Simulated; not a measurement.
# C2H3AlClF: a spread of methods and bases

Aim: run C2H3AlClF under a spread of inputs, and see what each costs and gives.

Method: the settings change from run to run; program: unnamed code, Gaussian basis.

## Step 1: The molecule

The geometry comes from an earlier relaxation with PBE0-D4 in a triple-zeta def2 set; it is a stationary point, not always the lowest conformer.

SMILES `C=[C](Cl)[AlH][F]`, 8 atoms, charge 0, spin multiplicity 1.

Atoms are counted from 1 here; the program's logs count them from 0.

Bond lengths: C1–C2 1.332 Å, C1–H6 1.086 Å, C1–H7 1.087 Å, C2–Cl3 1.740 Å, C2–Al4 1.939 Å, Al4–F5 1.644 Å, Al4–H8 1.573 Å. Angles: C2–C1–H6 123.3°, C2–C1–H7 119.5°, H6–C1–H7 117.2°, C1–C2–Cl3 119.5°, C1–C2–Al4 120.1°, Cl3–C2–Al4 120.4°, C2–Al4–F5 119.9°, C2–Al4–H8 120.7°, F5–Al4–H8 119.4°.

As a file:

```
C    -1.23853   -0.07022    0.64864
C    -0.07208    0.49536    0.34401
Cl    0.34484    2.03242    1.04451
Al    1.14957   -0.39199   -0.87206
F     2.59052    0.30809   -1.24344
H    -1.96107    0.38016    1.32320
H    -1.49906   -1.03003    0.21084
H     0.77792   -1.78089   -1.51140
```

## Step 2: r2SCANh/def2-mTZVPP

Set apart from the defaults: atoms shaken by 0.15 Å, density fitting with def2-universal-jkfit, high accuracy.

Contents of in.yaml:

```yaml
crystal:
  periodic: [false, false, false]
  atoms:
    - {symbol: C, position_ang: [-1.277536, -0.117866, 0.630255]}
    - {symbol: C, position_ang: [0.063239, 0.652139, 0.501741]}
    - {symbol: Cl, position_ang: [0.450609, 2.135812, 1.018200]}
    - {symbol: Al, position_ang: [1.248576, -0.467827, -0.998088]}
    - {symbol: F, position_ang: [2.668883, 0.132162, -1.153513]}
    - {symbol: H, position_ang: [-2.112193, 0.560468, 1.367702]}
    - {symbol: H, position_ang: [-1.498568, -0.866737, 0.557263]}
    - {symbol: H, position_ang: [0.862832, -1.959770, -1.596737]}
basis:
  gaussian: {orbitals: def2-mTZVPP, fitting: {mean_field: def2-universal-jkfit}}
hamiltonian: {xc: {name: r2SCANh}}
accuracy: high
output: {forces: true}
```

The run is started by

```console
$ dft run in.yaml --threads 2 --pin off --events-out ev --progress --plain --max-ram 4352MiB
```

The program printed:

```text
Functional definition: r2SCANh
  name "r2SCANh"
  cite "Bursch, Neugebauer, Ehlert & Grimme, J. Chem. Phys. 156, 134105 (2022) doi:10.1063/5.0086040"
  cite "Furness, Kaplan, Ning, Perdew & Sun, J. Phys. Chem. Lett. 11, 8208 (2020) doi:10.1021/acs.jpclett.0c02405"
  cite "Furness, Kaplan, Ning, Perdew & Sun, J. Phys. Chem. Lett. 11, 9248 (2020) doi:10.1021/acs.jpclett.0c03077"
  parent r2scan
  parameter a = 0.1
  parameter k0 = 0.174
  parameter k1 = 0.065
  parameter a1 = 4.9479
  exchange = (1 - a)*r2scan_x(k0 = k0, k1 = k1, a1 = a1) + a*exact_x
  correlation = r2scan_c
537 factors; integrals over basis functions are off by at most 1.6e0 eV
mean field evaluation 1: about -23941.4383 eV, gradient 7.1e1 eV
mean field evaluation 2: about -23919.8271 eV, gradient 1.1e2 eV
mean field evaluation 4: about -23951.9969 eV, gradient 1.7e1 eV
mean field evaluation 8: about -23952.7905 eV, gradient 1.6e-1 eV
mean field evaluation 16: about -23952.7905 eV, gradient 7.6e-6 eV
mean field -23952.79052539 eV, -880.2488160236 hartree, gradient 8.3e-8 eV, S^2 0.000000; 0 other end points of the search recorded, 0 dependent functions left out
the calculation of the forces begins
reference -23952.79052629 eV, -880.2488160566 hartree; 27, 27 occupied and 99, 99 virtual orbitals, 537 factors
Total energy: -23952.79052629 eV, -880.2488160566 hartree
Atom 0 at    -1.277536    -0.117866     0.630255 Å, force     9.797751    33.405375     6.221185 eV/Å
Atom 1 at     0.063239     0.652139     0.501741 Å, force    -4.589711    -8.441644    -3.221347 eV/Å
Atom 2 at     0.450609     2.135812     1.018200 Å, force    -0.018639     2.292266     0.976701 eV/Å
Atom 3 at     1.248576    -0.467827    -0.998088 Å, force    -4.599991    -1.134957     2.316560 eV/Å
Atom 4 at     2.668883     0.132162    -1.153513 Å, force     3.657306     1.480894    -0.747237 eV/Å
Atom 5 at    -2.112193     0.560468     1.367702 Å, force     2.379002    -2.154724    -2.300541 eV/Å
Atom 6 at    -1.498568    -0.866737     0.557263 Å, force    -6.732372   -26.448228    -3.519830 eV/Å
Atom 7 at     0.862832    -1.959770    -1.596737 Å, force     0.106654     1.001018     0.274508 eV/Å
Dipole moment:    -0.154130    -0.169575    -0.175778 e Å
```

It took 11 s on 2 threads of Arm Neoverse V1, shared host; peak memory 0.41 GiB.

Largest force 35.364 eV/Å, dipole 1.39 D.

## Step 3: B97M-V/def2-TZVP

Set apart from the defaults: density fitting with cc-pVTZ-jkfit, a grid of angular degree 11, the search for lower states set to off.

Contents of in.yaml:

```yaml
crystal:
  periodic: [false, false, false]
  atoms:
    - {symbol: C, position_ang: [-1.238533, -0.070222, 0.648638]}
    - {symbol: C, position_ang: [-0.072078, 0.495359, 0.344010]}
    - {symbol: Cl, position_ang: [0.344838, 2.032423, 1.044512]}
    - {symbol: Al, position_ang: [1.149566, -0.391995, -0.872062]}
    - {symbol: F, position_ang: [2.590517, 0.308088, -1.243441]}
    - {symbol: H, position_ang: [-1.961072, 0.380160, 1.323205]}
    - {symbol: H, position_ang: [-1.499059, -1.030027, 0.210840]}
    - {symbol: H, position_ang: [0.777918, -1.780887, -1.511403]}
basis:
  gaussian: {orbitals: def2-TZVP, fitting: {mean_field: cc-pVTZ-jkfit}, final_grid: {core_spheres: 5, valence_spheres: 4, degree: 11}}
hamiltonian: {xc: {name: B97M-V}}
scf: {lower_state_search: off}
output: {forces: true}
```

Launched as before.

The program printed:

```text
Functional definition: B97M-V
  name "B97M-V"
  cite "Mardirossian & Head-Gordon, J. Chem. Phys. 142, 074111 (2015) doi:10.1063/1.4907719"
  cite "Becke, J. Chem. Phys. 107, 8554 (1997) doi:10.1063/1.475007"
  cite "Vydrov & Van Voorhis, J. Chem. Phys. 133, 244103 (2010) doi:10.1063/1.3521275"
  # Of w^i u^j: cxij and so on, Table III.
  parameter cx00 = 1.000
  parameter cx01 = 1.308
  parameter cx02 = 1.901
  parameter cx10 = 0.416
  parameter cx11 = 3.070
  parameter css00 = 1.000
  parameter css02 = -1.855
  parameter css10 = -5.668
  parameter css32 = -20.497
  parameter css42 = -20.364
  parameter cos00 = 1.000
  parameter cos01 = 1.573
  parameter cos03 = -6.298
  parameter cos10 = 2.535
  parameter cos32 = -6.427
  parameter b = 6.0
  parameter c = 0.01
  gx(w, u) = cx00 + cx01*u + cx02*u^2 + (cx10 + cx11*u)*w
  gss(w, u) = css00 + css02*u^2 + css10*w + (css32*w^3 + css42*w^4)*u^2
  gos(w, u) = cos00 + cos01*u + cos03*u^3 + cos10*w + cos32*w^3*u^2
  exchange = spin_sum(e_x_unif_s*gx(b97_w, b97_u_x))
  correlation = spin_sum(e_c_pw_mod_same_spin*gss(b97_w, b97_u_same))
      + integral(e_c_pw_mod_opposite_spin*gos(b97_w_opposite, b97_u_opposite)) + vv10(b, c)
these checks for a lower state are left out or cut short: stability, starts, cluster_reference, orbital_swaps, neighbouring_geometries, increment
569 factors; integrals over basis functions are off by at most 8.4e-1 eV
mean field evaluation 1: about -23946.7450 eV, gradient 7.0e1 eV
mean field evaluation 2: about -23919.3049 eV, gradient 1.2e2 eV
mean field evaluation 4: about -23957.5945 eV, gradient 4.4e0 eV
mean field evaluation 8: about -23957.6005 eV, gradient 1.4e0 eV
mean field evaluation 16: about -23957.6033 eV, gradient 5.4e-4 eV
mean field -23957.60328589 eV, -880.4256817098 hartree, gradient 1.0e-5 eV, S^2 0.000000; 0 other end points of the search recorded, 0 dependent functions left out
the calculation of the forces begins
reference -23957.60335462 eV, -880.4256842354 hartree; 27, 27 occupied and 158, 158 virtual orbitals, 569 factors
Total energy: -23957.60335462 eV, -880.4256842354 hartree
Atom 0 at    -1.238533    -0.070222     0.648638 Å, force    -0.188688     0.060149     0.140746 eV/Å
Atom 1 at    -0.072078     0.495359     0.344010 Å, force    -0.047160    -0.362265    -0.194404 eV/Å
Atom 2 at     0.344838     2.032423     1.044512 Å, force    -0.029688     0.102948     0.079658 eV/Å
Atom 3 at     1.149566    -0.391995    -0.872062 Å, force     0.052619     0.155962     0.065078 eV/Å
Atom 4 at     2.590517     0.308088    -1.243441 Å, force    -0.060150    -0.155352    -0.061156 eV/Å
Atom 5 at    -1.961072     0.380160     1.323205 Å, force     0.116935    -0.088705    -0.118931 eV/Å
Atom 6 at    -1.499059    -1.030027     0.210840 Å, force     0.173791     0.164297     0.003813 eV/Å
Atom 7 at     0.777918    -1.780887    -1.511403 Å, force    -0.017659     0.122966     0.085196 eV/Å
Dipole moment:    -0.372646    -0.288894     0.031113 e Å
Checks for a lower state left out: stability, starts, cluster_reference, orbital_swaps, neighbouring_geometries, increment
```

Run time: 3.7 s. Hardware: 2 threads of Arm Neoverse V1, shared host; peak memory 0.41 GiB.

Largest force 0.414 eV/Å, dipole 2.27 D.

## Step 4: BLYP/aug-cc-pVDZ

Set apart from the defaults: unrestricted orbitals, D3(BJ) with three-body dispersion.

Edit in.yaml of step 3 so:

```diff
@@ -12,5 +12,4 @@
 basis:
-  gaussian: {orbitals: def2-TZVP, fitting: {mean_field: cc-pVTZ-jkfit}, final_grid: {core_spheres: 5, valence_spheres: 4, degree: 11}}
-hamiltonian: {xc: {name: B97M-V}}
-scf: {lower_state_search: off}
-output: {forces: true}
+  gaussian: {orbitals: aug-cc-pVDZ}
+magnetization: {spin_polarized: true, initial_magnetization: 0}
+hamiltonian: {xc: {name: BLYP}, dispersion: d3bjatm}
```

The command is unchanged.

The program printed:

```text
Functional definition: BLYP
  name "BLYP"
  cite "Becke, Phys. Rev. A 38, 3098 (1988) doi:10.1103/PhysRevA.38.3098"
  cite "Lee, Yang & Parr, Phys. Rev. B 37, 785 (1988) doi:10.1103/PhysRevB.37.785"
  parameter beta = 0.0042
  parameter a = 0.04918
  parameter b = 0.132
  parameter c = 0.2533
  parameter d = 0.349
  exchange = b88_x(beta = beta)
  correlation = lyp_c(a = a, b = b, c = c, d = d)
1483 factors; their error is unknown
mean field evaluation 1: about -23939.4942 eV, gradient 6.5e1 eV
mean field evaluation 2: about -23826.5867 eV, gradient 1.4e2 eV
mean field evaluation 4: about -23957.0329 eV, gradient 2.4e1 eV
mean field evaluation 8: about -23960.0685 eV, gradient 1.9e-1 eV
mean field evaluation 16: about -23960.0155 eV, gradient 4.3e-4 eV
mean field -23960.01546001 eV, -880.5143274734 hartree, gradient 1.9e-5 eV, S^2 0.000000; 0 other end points of the search recorded, 0 dependent functions left out
reference -23960.01590029 eV, -880.5143436536 hartree; 27, 27 occupied and 123, 123 virtual orbitals, 1483 factors
Total energy: -23960.41191357 eV, -880.5288968732 hartree
```

It took 7.5 s on 2 threads of Arm Neoverse V1, shared host; peak memory 0.41 GiB.

⟨S²⟩ 0.000.

## Step 5: r2SCAN50/6-31++G**

Options: unrestricted orbitals, D3(BJ) with three-body dispersion.

Edit in.yaml of step 4 so:

```diff
@@ -12,4 +12,4 @@
 basis:
-  gaussian: {orbitals: aug-cc-pVDZ}
+  gaussian: {orbitals: "6-31++G**"}
 magnetization: {spin_polarized: true, initial_magnetization: 0}
-hamiltonian: {xc: {name: BLYP}, dispersion: d3bjatm}
+hamiltonian: {xc: {name: r2SCAN50}, dispersion: d3bjatm}
```

The command is unchanged.

The program printed:

```text
Functional definition: r2SCAN50
  name "r2SCAN50"
  cite "Bursch, Neugebauer, Ehlert & Grimme, J. Chem. Phys. 156, 134105 (2022) doi:10.1063/5.0086040"
  cite "Furness, Kaplan, Ning, Perdew & Sun, J. Phys. Chem. Lett. 11, 8208 (2020) doi:10.1021/acs.jpclett.0c02405"
  cite "Furness, Kaplan, Ning, Perdew & Sun, J. Phys. Chem. Lett. 11, 9248 (2020) doi:10.1021/acs.jpclett.0c03077"
  parent r2scan
  parameter a = 0.5
  parameter k0 = 0.174
  parameter k1 = 0.065
  parameter a1 = 4.9479
  exchange = (1 - a)*r2scan_x(k0 = k0, k1 = k1, a1 = a1) + a*exact_x
  correlation = r2scan_c
1037 factors; integrals over basis functions are off by at most 8.1e-4 eV
mean field evaluation 1: about -23948.9765 eV, gradient 3.6e1 eV
mean field evaluation 2: about -23949.1592 eV, gradient 3.7e1 eV
mean field evaluation 4: about -23954.5332 eV, gradient 1.5e0 eV
mean field evaluation 8: about -23954.5825 eV, gradient 4.1e-2 eV
mean field evaluation 16: about -23954.5825 eV, gradient 1.5e-5 eV
mean field -23954.58247945 eV, -880.3146691205 hartree, gradient 1.5e-5 eV, S^2 0.000000; 1 other end points of the search recorded, 0 dependent functions left out
reference -23954.58250573 eV, -880.3146700865 hartree; 27, 27 occupied and 94, 94 virtual orbitals, 1037 factors
Total energy: -23954.64842883 eV, -880.3170927156 hartree
```

Run time: 14 s. Hardware: 2 threads of Arm Neoverse V1, shared host; peak memory 0.41 GiB.

⟨S²⟩ 0.000.

## Step 6: PBE0-DH/def2-SVP

Edit in.yaml of step 5 so:

```diff
@@ -12,4 +12,4 @@
 basis:
-  gaussian: {orbitals: "6-31++G**"}
-magnetization: {spin_polarized: true, initial_magnetization: 0}
-hamiltonian: {xc: {name: r2SCAN50}, dispersion: d3bjatm}
+  gaussian: {orbitals: def2-SVP}
+hamiltonian: {xc: {name: PBE0-DH}}
+output: {forces: true}
```

The command is unchanged.

The program printed:

```text
Functional definition: PBE0-DH
  name "PBE0-DH"
  cite "Brémond & Adamo, J. Chem. Phys. 135, 024106 (2011) doi:10.1063/1.3604569"
  cite "Perdew, Burke & Ernzerhof, Phys. Rev. Lett. 77, 3865 (1996) doi:10.1103/PhysRevLett.77.3865"
  parameter a = 1/2
  parameter c = 1/8
  exchange = (1 - a)*pbe_x + a*exact_x
  correlation = (1 - c)*pbe_c + c*(mp2_os + mp2_ss)
889 factors; integrals over basis functions are off by at most 1.1e-3 eV
mean field evaluation 1: about -23929.8148 eV, gradient 4.2e1 eV
mean field evaluation 2: about -23930.1467 eV, gradient 4.2e1 eV
mean field evaluation 4: about -23933.8115 eV, gradient 3.4e0 eV
mean field evaluation 8: about -23933.8532 eV, gradient 3.9e-1 eV
mean field evaluation 16: about -23933.8537 eV, gradient 4.7e-5 eV
mean field -23933.85370588 eV, -879.5529007424 hartree, gradient 8.7e-6 eV, S^2 0.000000; 0 other end points of the search recorded, 0 dependent functions left out
13 core orbitals not correlated: weight in the atoms' cores, before any rotation towards them, 1.000 or more for the frozen orbitals, at most 0.000 for the correlated occupied ones
reference -23933.85372526 eV, -879.5529014544 hartree; 14, 14 occupied and 66, 66 virtual orbitals, 889 factors
second order -21.61506273 eV of doubles, -0.00000000 eV of singles
the calculation of the forces begins
Total energy: -23936.55560810 eV, -879.6521938174 hartree
Atom 0 at    -1.238533    -0.070222     0.648638 Å, force    -0.166223    -0.110539     0.025093 eV/Å
Atom 1 at    -0.072078     0.495359     0.344010 Å, force     0.247155     0.145977    -0.049473 eV/Å
Atom 2 at     0.344838     2.032423     1.044512 Å, force     0.019888     0.016686    -0.000059 eV/Å
Atom 3 at     1.149566    -0.391995    -0.872062 Å, force    -0.313796    -0.191650     0.056490 eV/Å
Atom 4 at     2.590517     0.308088    -1.243441 Å, force     0.371726     0.149217    -0.115016 eV/Å
Atom 5 at    -1.961072     0.380160     1.323205 Å, force    -0.120830     0.103517     0.129440 eV/Å
Atom 6 at    -1.499059    -1.030027     0.210840 Å, force    -0.058799    -0.167853    -0.068561 eV/Å
Atom 7 at     0.777918    -1.780887    -1.511403 Å, force     0.020879     0.054644     0.022086 eV/Å
Dipole moment:    -0.396881    -0.338997     0.014124 e Å
```

It took 6 s on 2 threads of Arm Neoverse V1, shared host; peak memory 0.41 GiB.

Largest force 0.417 eV/Å, dipole 2.51 D.

## Step 7: wB97/aug-cc-pVTZ

Options: the search for lower states set to light.

Edit in.yaml of step 6 so:

```diff
@@ -12,4 +12,4 @@
 basis:
-  gaussian: {orbitals: def2-SVP}
-hamiltonian: {xc: {name: PBE0-DH}}
-output: {forces: true}
+  gaussian: {orbitals: aug-cc-pVTZ}
+hamiltonian: {xc: {name: wB97}}
+scf: {lower_state_search: light}
```

The command is unchanged.

The program printed:

```text
Functional definition: wB97
  name "wB97"
  cite "Chai & Head-Gordon, J. Chem. Phys. 128, 084106 (2008) doi:10.1063/1.2834918"
  cite "Becke, J. Chem. Phys. 107, 8554 (1997) doi:10.1063/1.475007"
  parameter omega = 0.4/bohr
  parameter cx1 = 1.13116
  parameter cx2 = -2.74915
  parameter cx3 = 12.0900
  parameter cx4 = -5.71642
  parameter css1 = -2.55352
  parameter css2 = 11.8926
  parameter css3 = -26.9452
  parameter css4 = 17.0927
  parameter cos1 = 3.99051
  parameter cos2 = -17.0066
  parameter cos3 = 1.07292
  parameter cos4 = 8.88211
  # The coefficients of nought are those of the uniform gas.
  exchange = spin_sum(e_x_unif_sr(omega)*poly(b97_u_x, 1, cx1, cx2, cx3, cx4)) + exact_x_lr(omega)
  correlation = spin_sum(e_c_pw_same_spin*poly(b97_u_same, 1, css1, css2, css3, css4))
      + integral(e_c_pw_opposite_spin*poly(b97_u_opposite, 1, cos1, cos2, cos3, cos4))
1488 factors; their error is unknown
677 factors; integrals over basis functions are off by at most 3.5e-5 eV
mean field evaluation 1: about -23957.4906 eV, gradient 5.0e1 eV
mean field evaluation 2: about -23958.2675 eV, gradient 5.3e1 eV
mean field evaluation 4: about -23962.3047 eV, gradient 2.4e0 eV
mean field evaluation 8: about -23962.3213 eV, gradient 1.4e-1 eV
mean field evaluation 16: about -23962.2805 eV, gradient 2.6e-4 eV
mean field -23962.28049884 eV, -880.5975661152 hartree, gradient 2.4e-5 eV, S^2 0.000000; 0 other end points of the search recorded, 0 dependent functions left out
reference -23962.28048107 eV, -880.5975654622 hartree; 27, 27 occupied and 280, 280 virtual orbitals, 1488 factors
Total energy: -23962.28048107 eV, -880.5975654622 hartree
```

Run time: 21 s. Hardware: 2 threads of Arm Neoverse V1, shared host; peak memory 0.9 GiB.

## Step 8: PBE0-DH/def2-mTZVP

Set apart from the defaults: multiplicity 3, atoms shaken by 0.15 Å, density fitting with cc-pVTZ-jkfit.

Contents of in.yaml:

```yaml
crystal:
  periodic: [false, false, false]
  atoms:
    - {symbol: C, position_ang: [-1.200715, 0.073562, 0.764801]}
    - {symbol: C, position_ang: [-0.333452, 0.347949, 0.175584]}
    - {symbol: Cl, position_ang: [0.337119, 2.199005, 1.149725]}
    - {symbol: Al, position_ang: [1.253478, -0.369271, -0.907785]}
    - {symbol: F, position_ang: [2.477461, 0.339448, -1.103848]}
    - {symbol: H, position_ang: [-2.004433, 0.281375, 1.506767]}
    - {symbol: H, position_ang: [-1.497824, -0.914059, 0.280104]}
    - {symbol: H, position_ang: [0.690194, -1.735483, -1.316676]}
basis:
  gaussian: {orbitals: def2-mTZVP, fitting: {mean_field: cc-pVTZ-jkfit}}
magnetization: {spin_polarized: true, initial_magnetization: 2}
hamiltonian: {xc: {name: PBE0-DH}}
output: {forces: true}
```

Launched as before.

The program printed:

```text
Functional definition: PBE0-DH
  name "PBE0-DH"
  cite "Brémond & Adamo, J. Chem. Phys. 135, 024106 (2011) doi:10.1063/1.3604569"
  cite "Perdew, Burke & Ernzerhof, Phys. Rev. Lett. 77, 3865 (1996) doi:10.1103/PhysRevLett.77.3865"
  parameter a = 1/2
  parameter c = 1/8
  exchange = (1 - a)*pbe_x + a*exact_x
  correlation = (1 - c)*pbe_c + c*(mp2_os + mp2_ss)
569 factors; integrals over basis functions are off by at most 2.4e-1 eV
mean field evaluation 1: about -23926.4542 eV, gradient 4.8e1 eV
mean field evaluation 2: about -23926.4540 eV, gradient 4.8e1 eV
mean field evaluation 4: about -23934.9994 eV, gradient 1.4e1 eV
mean field evaluation 8: about -23936.1505 eV, gradient 3.4e-1 eV
mean field evaluation 16: about -23936.2676 eV, gradient 1.4e0 eV
mean field evaluation 32: about -23936.4527 eV, gradient 1.2e0 eV
mean field -23936.46559490 eV, -879.6488858934 hartree, gradient 1.7e-6 eV, S^2 2.016418; 6 other end points of the search recorded, 0 dependent functions left out
13 core orbitals not correlated: weight in the atoms' cores, before any rotation towards them, 0.999 or more for the frozen orbitals, at most 0.001 for the correlated occupied ones
reference -23936.46561833 eV, -879.6488867546 hartree; 15, 13 occupied and 82, 84 virtual orbitals, 569 factors
second order -20.65513378 eV of doubles, -0.00000000 eV of singles
the calculation of the forces begins
Total energy: -23939.04751006 eV, -879.7437695253 hartree
Atom 0 at    -1.200715     0.073562     0.764801 Å, force   -20.789045    -8.049267    12.053228 eV/Å
Atom 1 at    -0.333452     0.347949     0.175584 Å, force    21.361804     5.139740   -14.669636 eV/Å
Atom 2 at     0.337119     2.199005     1.149725 Å, force     1.330901     3.107071     1.531120 eV/Å
Atom 3 at     1.253478    -0.369271    -0.907785 Å, force   -12.074508    -4.586380     2.888889 eV/Å
Atom 4 at     2.477461     0.339448    -1.103848 Å, force    10.295692     5.721166    -1.762672 eV/Å
Atom 5 at    -2.004433     0.281375     1.506767 Å, force     0.793717     0.613282    -0.179616 eV/Å
Atom 6 at    -1.497824    -0.914059     0.280104 Å, force    -1.318218    -1.218955     0.624815 eV/Å
Atom 7 at     0.690194    -1.735483    -1.316676 Å, force     0.399657    -0.726657    -0.486128 eV/Å
Dipole moment:     0.022782    -0.501782    -0.270700 e Å
```

Run time: 21 s. Hardware: 2 threads of Arm Neoverse V1, shared host; peak memory 0.41 GiB.

Largest force 26.419 eV/Å, dipole 2.74 D, ⟨S²⟩ 2.016.

(Continued in part 2 of 2.)
